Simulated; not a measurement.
# YPd3: stress in a strained cell

Aim: deform YPd3 (equal xx and yy strain of +2 %) and compute stress, forces and field gradients with LAPW, PAW and all-electron datasets made for the crystal.

Method: DFT LDA, scalar-relativistic.

## (1) The structure to begin with

It takes space group Pm-3m (No. 221, cubic). Conventional cell: a = 4.068 Å, b = 4.068 Å, c = 4.068 Å, α = 90.00°, β = 90.00°, γ = 90.00°. Around Y (site symmetry m-3m) lie 12 Pd at 2.88 Å. Around Pd (site symmetry 4/mmm) lie 4 Y at 2.88 Å and 8 Pd at 2.88 Å.

Coordinates:

```
Y Pd
1.0
     4.06800    0.00000    0.00000
     0.00000    4.06800    0.00000
     0.00000    0.00000    4.06800
Y Pd
1 3
Direct
  0.00000 0.00000 0.00000
  0.00000 0.50000 0.50000
  0.50000 0.00000 0.50000
  0.50000 0.50000 0.00000
```

Atoms are numbered in the order of the input: Y1, Pd2, Pd3, Pd4.

## (2) After the deformation

Space group Pm-3m before, P4/mmm after.

## (3) Full-potential LAPW

File input.yaml:

```yaml
crystal:
  lattice:
    - [4.14936, 0.0, 0.0]
    - [0.0, 4.14936, 0.0]
    - [0.0, 0.0, 4.068]
  atoms:
    - { symbol: "Y", position: [0.0, 0.0, 0.0] }
    - { symbol: Pd, position: [0.0, 0.5, 0.5] }
    - { symbol: Pd, position: [0.5, 0.0, 0.5] }
    - { symbol: Pd, position: [0.5, 0.5, 0.0] }
kpoints:
  mp_grid: { grid: [8, 8, 8] }
  band_path:
    path:
      - [0.0, 0.0, 0.0]
      - [0.0, 0.5, 0.0]
      - [0.5, 0.5, 0.0]
      - [0.0, 0.0, 0.0]
      - [0.0, 0.0, 0.5]
      - [0.0, 0.5, 0.5]
      - [0.5, 0.5, 0.5]
      - [0.0, 0.0, 0.5]
      - [0.0, 0.5, 0.0]
    npoints: 5
scf:
  occupations: { method: fermi_dirac, width: 0.05 }
hamiltonian:
  xc: lda
  pseudopotentials: { kind: all_electron, lapw: { basis_error: 0.001 } }
output:
  forces: true
  stress: true
  eigenvalues: true
```

Started as:

```console
$ dft run input.yaml --threads 1 --pin off --max-ram 4096MiB --backend cpu --events-out ev --progress --plain --runs-dir out
```

The log of the run:

```text
LAPW: plane waves up to 7.867 Å⁻¹, error target 1.0e-3 eV per atom; small_component_spin mean_spin; Y in spheres of 1.453 Å, 27 of its electrons in bands, Dirac shells []; Pd in spheres of 1.453 Å, 18 of its electrons in bands, Dirac shells []
Engine: dft
Pseudopotentials: kind: all_electron
Pseudopotential: Y, LAPW, valence charge 27, Koelling and Harmon's equation, gaussian nucleus
Pseudopotential: Pd, LAPW, valence charge 18, Koelling and Harmon's equation, gaussian nucleus
Functional definition: SPW92
  exchange = slater_x
  correlation = pw_c
Crystal: 4 atoms, lattice volume = 70.040 Å³
Basis set: ecut = 235.78547245650765 eV, 579 PW (Γ), exchange–correlation at level 2
Bands: 49, of which v1, the nominal top of the filled ones, is band 41 counted from 1 (40 counted from 0)
Symmetry: 16 space group operations
Space group: P4/mmm (ITA 123), of the structure as read, at distance tolerance 4.1e-5 Å
k-points: 75 of 512
Non-local potential: Y, projectors of the file, none
Non-local potential: Pd, projectors of the file, none
Initial density: superposition of atomic densities (chi_scale 0.1, normalization cell, long waves kept (reshape's long-wave potential 0.00 eV rms))
Initial wavefunctions: plane waves of lowest kinetic energy (no species holds an atomic orbital)
Functional: x = slater, c = lda
iter 1 solved again at ethr=1.29e-2 eV; its pass at ethr=1.00e-1 eV (dr2=1.05e1 eV) is discarded
SCF iter   1: F=—  HF=-503562.689027 eV  |F-HF|=—  |Δ(HF+E_count)|=         —  Δρ=8.34e-2  dr2=1.05e1  ethr=1.29e-2  ⟨swp⟩=2.0  Hψ=24609  notcnv=0
preconditioner: auto → Kerker (q_TF=auto, 2.795 Å⁻¹)  [metal: Δε(μ)=0.034 eV  Ē_g=9.322 eV  σ=0.050 eV  W_gap=0.16  n_scr=26 (ndim 8)  ℏωp=27.7 eV  f_vac=0.000  D(μ)=3.01/eV (n_scr^D=26)]
SCF iter   2: F=—  HF=-503564.993026 eV  |F-HF|=—  |Δ(HF+E_count)|=    2.30e0  Δρ=4.90e-2  dr2=3.50e0  ethr=1.29e-2  ⟨swp⟩=3.0  Hψ=11179  notcnv=0
iter 3 solved again at ethr=1.89e-4 eV; its pass at ethr=4.32e-3 eV (dr2=1.53e-1 eV) is discarded
SCF iter   3: F=—  HF=-503555.587434 eV  |F-HF|=—  |Δ(HF+E_count)|=    9.41e0  Δρ=1.07e-2  dr2=1.53e-1  ethr=1.89e-4  ⟨swp⟩=2.0  Hψ=19328  notcnv=0
SCF iter   4: F=—  HF=-503555.409402 eV  |F-HF|=—  |Δ(HF+E_count)|=         —  Δρ=5.17e-3  dr2=1.76e-2  ethr=1.89e-4  ⟨swp⟩=2.0  Hψ=11401  notcnv=0
the basis was enlarged: its passes take 643.0 KiB over the memory plan, 1 of 1 planned eigensolver slots
SCF iter   5: F=—  HF=-503555.403505 eV  |F-HF|=—  |Δ(HF+E_count)|=   5.90e-3  Δρ=2.49e-3  dr2=5.56e-3  ethr=2.17e-5  ⟨swp⟩=2.0  Hψ=10777  notcnv=0
SCF iter   6: F=—  HF=-503555.405680 eV  |F-HF|=—  |Δ(HF+E_count)|=   2.18e-3  Δρ=1.95e-3  dr2=5.37e-3  ethr=6.86e-6  ⟨swp⟩=2.0  Hψ=10776  notcnv=0  recentre
SCF iter   7: F=—  HF=-503555.403511 eV  |F-HF|=—  |Δ(HF+E_count)|=   2.17e-3  Δρ=1.07e-3  dr2=1.28e-3  ethr=6.63e-6  ⟨swp⟩=2.0  Hψ=10705  notcnv=0
SCF iter   8: F=—  HF=-503555.403272 eV  |F-HF|=—  |Δ(HF+E_count)|=   2.39e-4  Δρ=2.68e-4  dr2=5.88e-5  ethr=1.58e-6  ⟨swp⟩=2.0  Hψ=10776  notcnv=0
SCF iter   9: F=—  HF=-503555.403266 eV  |F-HF|=—  |Δ(HF+E_count)|=   6.01e-6  Δρ=1.01e-4  dr2=1.21e-5  ethr=7.26e-8  ⟨swp⟩=2.0  Hψ=10776  notcnv=0
SCF iter  10: F=—  HF=-503555.403264 eV  |F-HF|=—  |Δ(HF+E_count)|=   1.88e-6  Δρ=3.81e-5  dr2=2.77e-6  ethr=1.49e-8  ⟨swp⟩=2.0  Hψ=10776  notcnv=0
SCF iter  11: F=—  HF=-503555.403263 eV  |F-HF|=—  |Δ(HF+E_count)|=   1.08e-6  Δρ=1.38e-5  dr2=3.31e-7  ethr=3.42e-9  ⟨swp⟩=2.0  Hψ=10776  notcnv=0
SCF iter  12: F=-503555.403263 eV  HF=-503555.403263 eV  |F-HF|=4.13e-8  |Δ(HF+E_count)|=   5.80e-8  Δρ=5.35e-6  dr2=2.51e-8  ethr=4.08e-10  ⟨swp⟩=2.0  Hψ=10776  notcnv=0
SCF 1 converged in 12 iterations: F = -503555.403263 eV  dr2 = 2.51e-8
NSCF: frozen V_eff on 41 k-points
SCF converged after 12 iterations
Free energy (F): -503555.403263 eV
Harris-Foulkes:  -503555.403263 eV  (|F-HF|=4.13e-8)
Internal energy: -503555.390567 eV  (E = F + TS)
E sigma→0 (E₀):  -503555.396915 eV
Entropy (-TS):   -0.012696 eV (-3.174 meV/atom)
Fermi energy:    18.117409 eV
--- Per-component energies (eV) ---
  E_band       = -3338.455297
  E_kinetic    = 524223.541353
  E_xc         = -14260.316917
  E_electrostatic = -1013518.615003  (all electrons and nuclei)
  E_smearing   = -0.012696  (= −TS)
  E_closure    = 0.000000  (closes the sum)
  E_atoms      = -503531.682308  (free atoms, spherical and without spin; not in F)
  Σ components = -503555.403263   (vs F -503555.403263, Δ=0.00e0)
  Basis errors (estimates in eV, not in F): energy 1.9e-4 per atom: plane waves 1.5e-4 (7.4e-5 summed), levels above the bands 6.6e-77, relativity 3.3e-9, radial functions 3.8e-5, core shells 1.2e-6; eigenvalues (radial functions only) 6.9e-7; not estimated: angular momenta, meshes, grids; target (lapw.basis_error) 1.0e-3; muffin-tin radii Y 1.453 Å, Pd 1.453 Å
--- Forces (eV/Å), atoms counted from 1 ---
  atom   1  Y      0.00000000     0.00000000     0.00000000
  atom   2  Pd    -0.00000000     0.00000000     0.00000000
  atom   3  Pd    -0.00000000    -0.00000000     0.00000000
  atom   4  Pd     0.00000000    -0.00000000     0.00000000
  max |Σ_I F_I| component: 1.73e-29 eV/Å
--- Stress (GPa, compression-positive) ---
      -11.010421      -0.000000      -0.000000
       -0.000000     -11.010421      -0.000000
       -0.000000      -0.000000      -9.507965
  P = ⅓ Tr σ = -10.5096 GPa (-105.096 kbar)
--- Band table (eV; the first three rows and the last of 75) ---
  k-point 0: bands = ["-261.3838", "-261.3833", "-261.3833", "-126.6351", "-126.6344", "-126.6327", "-126.6327", "-126.6327", "-65.4910", "-65.4724", "-65.4433", "-31.3723", "-31.3666", "-31.3666", "-31.3226", "-31.3012", "-31.3012", "-31.1610", "-31.1610", "-31.1397", "-23.4236", "-3.5037", "-3.5037", "-3.5005", "11.9932", "13.5982", "13.6120", "13.8957", "14.0268", "14.0402", "14.0402", "15.9549", "15.9549", "16.0914", "17.1494", "17.2907", "17.7059", "18.0572", "18.1642", "18.1642", "21.5359", "21.5359", "21.6815", "21.7894", "21.8735", "23.9002", "24.0121", "24.0121", "28.4826"]
  k-point 1: bands = ["-261.3838", "-261.3833", "-261.3833", "-126.6351", "-126.6344", "-126.6327", "-126.6327", "-126.6327", "-65.4906", "-65.4724", "-65.4437", "-31.3691", "-31.3646", "-31.3646", "-31.3228", "-31.3006", "-31.3006", "-31.1636", "-31.1636", "-31.1437", "-23.4221", "-3.5219", "-3.5057", "-3.5057", "12.1845", "13.7050", "13.7384", "13.9881", "14.0886", "14.1388", "14.1388", "16.0090", "16.0090", "16.0101", "17.1624", "17.2026", "17.6121", "17.8566", "17.8566", "18.0575", "20.5517", "21.4529", "21.4529", "21.5889", "22.5176", "23.8575", "24.1778", "24.1778", "27.6928"]
  k-point 2: bands = ["-261.3838", "-261.3833", "-261.3833", "-126.6351", "-126.6344", "-126.6327", "-126.6327", "-126.6327", "-65.4894", "-65.4724", "-65.4449", "-31.3607", "-31.3595", "-31.3595", "-31.3234", "-31.2990", "-31.2990", "-31.1703", "-31.1703", "-31.1541", "-23.4184", "-3.5731", "-3.5105", "-3.5105", "12.7260", "13.9706", "14.0892", "14.2390", "14.2638", "14.4280", "14.4280", "15.7878", "16.1405", "16.1405", "16.9649", "17.1722", "17.1796", "17.1796", "17.3577", "18.0583", "18.9876", "21.0401", "21.0401", "21.3477", "22.7015", "23.7603", "24.8959", "24.8959", "26.5988"]
  k-point 74: bands = ["-261.3838", "-261.3833", "-261.3833", "-126.6351", "-126.6344", "-126.6327", "-126.6327", "-126.6327", "-65.4799", "-65.4799", "-65.4466", "-31.3986", "-31.3861", "-31.3861", "-31.3157", "-31.2765", "-31.2453", "-31.2453", "-31.1386", "-31.1105", "-23.4126", "-3.5830", "-3.5663", "-3.5663", "13.7350", "13.7409", "13.7409", "14.0185", "15.4391", "15.5103", "15.5103", "16.0999", "16.0999", "16.1903", "16.2288", "16.3942", "17.8039", "17.8039", "17.8626", "18.9962", "19.9299", "19.9299", "19.9657", "20.7353", "20.7353", "20.8595", "23.6435", "23.6741", "27.6411"]
```

Wall time 1.7 min (1 thread of Arm Neoverse V2, shared host); peak memory 0.77 GiB.

In short: pressure -10.51 GPa; no gap.

## (4) Frozen-core PAW

File input.yaml:

```yaml
crystal:
  lattice:
    - [4.14936, 0.0, 0.0]
    - [0.0, 4.14936, 0.0]
    - [0.0, 0.0, 4.068]
  atoms:
    - { symbol: "Y", position: [0.0, 0.0, 0.0] }
    - { symbol: Pd, position: [0.0, 0.5, 0.5] }
    - { symbol: Pd, position: [0.5, 0.0, 0.5] }
    - { symbol: Pd, position: [0.5, 0.5, 0.0] }
kpoints:
  mp_grid: { grid: [8, 8, 8] }
scf:
  occupations: { method: fermi_dirac, width: 0.05 }
hamiltonian:
  xc: lda
  pseudopotentials: { kind: paw }
output:
  forces: true
  stress: true
  eigenvalues: true
  efg: { contact_densities: true }
```

Started as:

```console
$ dft run input.yaml --threads 1 --pin off --max-ram 4096MiB --backend cpu --events-out ev --progress --plain --runs-dir out
```

The log of the run:

```text
Y, Pd: output.efg is read without spin–orbit coupling, which moves field gradients at and beside such atoms by some per cent and up to a factor of two; PAW files take it under magnetization.noncollinear and magnetization.spin_orbit
[... 1 set-up line as earlier in the session ...]
Pseudopotentials: kind: paw
Pseudopotential: Y, paw, valence charge 11, recommended cutoff 420 eV (normal)
Pseudopotential: Pd, paw, valence charge 18, recommended cutoff 420 eV (normal)
[... 3 set-up lines as earlier in the session ...]
Crystal: 4 atoms, lattice volume = 70.040 Å³
Basis set: ecut = 420 eV, 1357 PW (Γ)
Bands: 39, of which v1, the nominal top of the filled ones, is band 33 counted from 1 (32 counted from 0)
[... 2 set-up lines as earlier in the session ...]
k-points: 75 of 512
Non-local potential: Y, projectors of the file, l = 0: 3, l = 1: 2, l = 2: 2, l = 3: 1
Non-local potential: Pd, projectors of the file, l = 0: 2, l = 1: 2, l = 2: 2, l = 3: 1
PAW form: soft (Blöchl's): semilocal exchange-correlation on the pseudo side does not see the compensation charge
PAW frozen core: Y, regenerated for the run's functional, and the local potential with it (the file was generated under x = pbe(κ = 0.804, μ = 0.2195149727645171), c = pbe(β = 0.06672455060314922))
PAW frozen core: Pd, regenerated for the run's functional, and the local potential with it (the file was generated under x = pbe(κ = 0.804, μ = 0.2195149727645171), c = pbe(β = 0.06672455060314922))
PAW one-centre angular grid: Y, 590 points (default); XC on 64 Gauss nodes
PAW one-centre angular grid: Pd, 590 points (default); XC on 64 Gauss nodes
Initial density: superposition of atomic densities (neutral atoms: chi_scale 0, normalization atom), corrected by the library's trained network
Initial wavefunctions: pseudopotential atomic-orbital guess
[... 1 set-up line as earlier in the session ...]
SCF iter   1: F=—  HF=-24282.727208 eV  |F-HF|=—  |Δ(HF+E_count)|=         —  Δρ=1.26e-2  dr2=1.18e-1  ethr=1.77e-3  ⟨swp⟩=5.9  Hψ=10577  notcnv=0
preconditioner: auto → Kerker (q_TF=auto, 2.695 Å⁻¹)  [metal: Δε(μ)=0.045 eV  Ē_g=8.854 eV  σ=0.050 eV  W_gap=0.22  n_scr=26 (ndim 8)  ℏωp=27.7 eV  f_vac=0.000  D(μ)=1.95/eV (n_scr^D=18)]
SCF iter   2: F=—  HF=-24282.710029 eV  |F-HF|=—  |Δ(HF+E_count)|=   1.72e-2  Δρ=4.87e-3  dr2=1.78e-2  ethr=1.82e-4  ⟨swp⟩=2.0  Hψ=3819  notcnv=0  defer=64
SCF iter   3: F=—  HF=-24282.706852 eV  |F-HF|=—  |Δ(HF+E_count)|=   3.18e-3  Δρ=1.03e-3  dr2=9.81e-4  ethr=2.73e-5  ⟨swp⟩=2.0  Hψ=3271  notcnv=0  defer=64
SCF iter   4: F=—  HF=-24282.706668 eV  |F-HF|=—  |Δ(HF+E_count)|=   1.84e-4  Δρ=2.31e-4  dr2=5.69e-5  ethr=1.51e-6  ⟨swp⟩=2.0  Hψ=3477  notcnv=0  defer=64
SCF iter   5: F=—  HF=-24282.706654 eV  |F-HF|=—  |Δ(HF+E_count)|=   1.44e-5  Δρ=6.54e-5  dr2=3.37e-6  ethr=8.75e-8  ⟨swp⟩=2.0  Hψ=3975  notcnv=0  defer=64
SCF iter   6: F=-24282.706653 eV  HF=-24282.706653 eV  |F-HF|=3.45e-8  |Δ(HF+E_count)|=   6.43e-7  Δρ=8.20e-6  dr2=5.01e-8  ethr=1.54e-10  ⟨swp⟩=6.6  Hψ=12773  notcnv=0
SCF 1 converged in 6 iterations: F = -24282.706653 eV  dr2 = 5.01e-8
SCF converged after 6 iterations
Free energy (F): -24282.706653 eV
Harris-Foulkes:  -24282.706653 eV  (|F-HF|=3.45e-8)
Internal energy: -24282.693934 eV  (E = F + TS)
E sigma→0 (E₀):  -24282.700294 eV
Entropy (-TS):   -0.012719 eV (-3.180 meV/atom)
Fermi energy:    16.361240 eV
--- Per-component energies (eV) ---
  E_band       = -618.461302
  E_kinetic    = 1851.032129
  E_local      = -6667.193911  (includes V_loc(G=0)·N_el)
  E_nonlocal   = 722.164905
  E_hartree    = 2682.796911
  E_xc         = -676.293279
  E_vxc        = -834.549028  (∫ρ·V_xc dr)
  E_paw        = -13594.279159  (= ΣΔE_a)
  E_vpaw       = -1055.494308  (= ΣTr[D̂ρ^β])
  E_aug_tail   = 0.000569  (compensation charges beyond the density's cutoff)
  E_ewald      = -8603.293887
  E_core_change = 2.371787  (= ΣΔE_core)
  E_smearing   = -0.012719  (= −TS)
  E_closure    = -0.000000  (closes the sum)
  Σ components = -24282.706653   (vs F -24282.706653, Δ=0.00e0)
--- Forces (eV/Å), atoms counted from 1 ---
  atom   1  Y      0.00000000     0.00000000     0.00000000
  atom   2  Pd     0.00000000    -0.00000000     0.00000000
  atom   3  Pd    -0.00000000    -0.00000000    -0.00000000
  atom   4  Pd     0.00000000    -0.00000000    -0.00000000
  max |Σ_I F_I| component: 1.31e-28 eV/Å
--- Stress (GPa, compression-positive) ---
      -10.999382      -0.000000      -0.000000
       -0.000000     -10.999382      -0.000000
       -0.000000      -0.000000      -9.497908
  P = ⅓ Tr σ = -10.4989 GPa (-104.989 kbar)
--- PAW observables at the nuclei: V_zz in 10²¹ V/m², potentials from the cell's mean, atoms counted from 1 ---
  atom   1  Y  V_zz =    +0.022059   η = 0.0000   by run symmetry: allowed
            electrostatic potential = -5723.327094 V   contact ρ = 441942.194827 e/Å³
  atom   2  Pd V_zz =    -8.470886   η = 0.0766   by run symmetry: allowed
            electrostatic potential = -7252.795899 V   contact ρ = 862104.670314 e/Å³
  atom   3  Pd V_zz =    -8.470886   η = 0.0766   by run symmetry: allowed
            electrostatic potential = -7252.795899 V   contact ρ = 862104.670314 e/Å³
  atom   4  Pd V_zz =    -7.914488   η = 0.0000   by run symmetry: allowed
            electrostatic potential = -7252.823213 V   contact ρ = 862103.951527 e/Å³
--- Band table (eV; the first three rows and the last of 75) ---
  k-point 0: bands = ["-67.2793", "-67.2607", "-67.2314", "-33.1488", "-33.1430", "-33.1430", "-33.1003", "-33.0784", "-33.0784", "-32.9320", "-32.9320", "-32.9104", "-25.1830", "-5.2651", "-5.2651", "-5.2620", "10.2400", "11.8461", "11.8601", "12.1480", "12.2766", "12.2899", "12.2899", "14.1993", "14.1993", "14.3358", "15.3954", "15.5366", "15.9460", "16.3009", "16.4079", "16.4079", "19.7803", "19.7803", "19.9219", "20.0297", "20.1180", "22.1406", "22.2524"]
  k-point 1: bands = ["-67.2788", "-67.2607", "-67.2318", "-33.1457", "-33.1410", "-33.1410", "-33.1006", "-33.0779", "-33.0779", "-32.9345", "-32.9345", "-32.9143", "-25.1815", "-5.2834", "-5.2671", "-5.2671", "10.4314", "11.9527", "11.9863", "12.2402", "12.3383", "12.3882", "12.3882", "14.2533", "14.2533", "14.2546", "15.4084", "15.4486", "15.8524", "16.1007", "16.1007", "16.3013", "18.7947", "19.6964", "19.6964", "19.8295", "20.7596", "22.0979", "22.4192"]
  k-point 2: bands = ["-67.2776", "-67.2607", "-67.2330", "-33.1377", "-33.1362", "-33.1362", "-33.1012", "-33.0763", "-33.0763", "-32.9410", "-32.9410", "-32.9243", "-25.1778", "-5.3345", "-5.2718", "-5.2718", "10.9731", "12.2180", "12.3363", "12.4902", "12.5133", "12.6768", "12.6768", "14.0326", "14.3844", "14.3844", "15.2111", "15.4181", "15.4246", "15.4246", "15.5988", "16.3021", "17.2319", "19.2826", "19.2826", "19.5884", "20.9432", "22.0009", "23.1389"]
  k-point 74: bands = ["-67.2682", "-67.2682", "-67.2347", "-33.1762", "-33.1635", "-33.1635", "-33.0847", "-33.0546", "-33.0231", "-33.0231", "-32.9081", "-32.8802", "-25.1719", "-5.3444", "-5.3276", "-5.3276", "11.9855", "11.9914", "11.9914", "12.2655", "13.6851", "13.7558", "13.7558", "14.3479", "14.3479", "14.4383", "14.4712", "14.6366", "16.0465", "16.0465", "16.1051", "17.2430", "18.1722", "18.1722", "18.2079", "18.9775", "18.9775", "19.1017", "21.8835"]
```

Wall time 9.9 s (1 thread of Arm Neoverse V2, shared host); peak memory 0.46 GiB.

This run gives: pressure -10.50 GPa; no gap; Vzz Y1 0.02 (η = 0.00), Pd2 -8.47 (η = 0.08), Pd4 -7.91 (η = 0.00) (10²¹ V/m²).

[end of part 1 of 2]
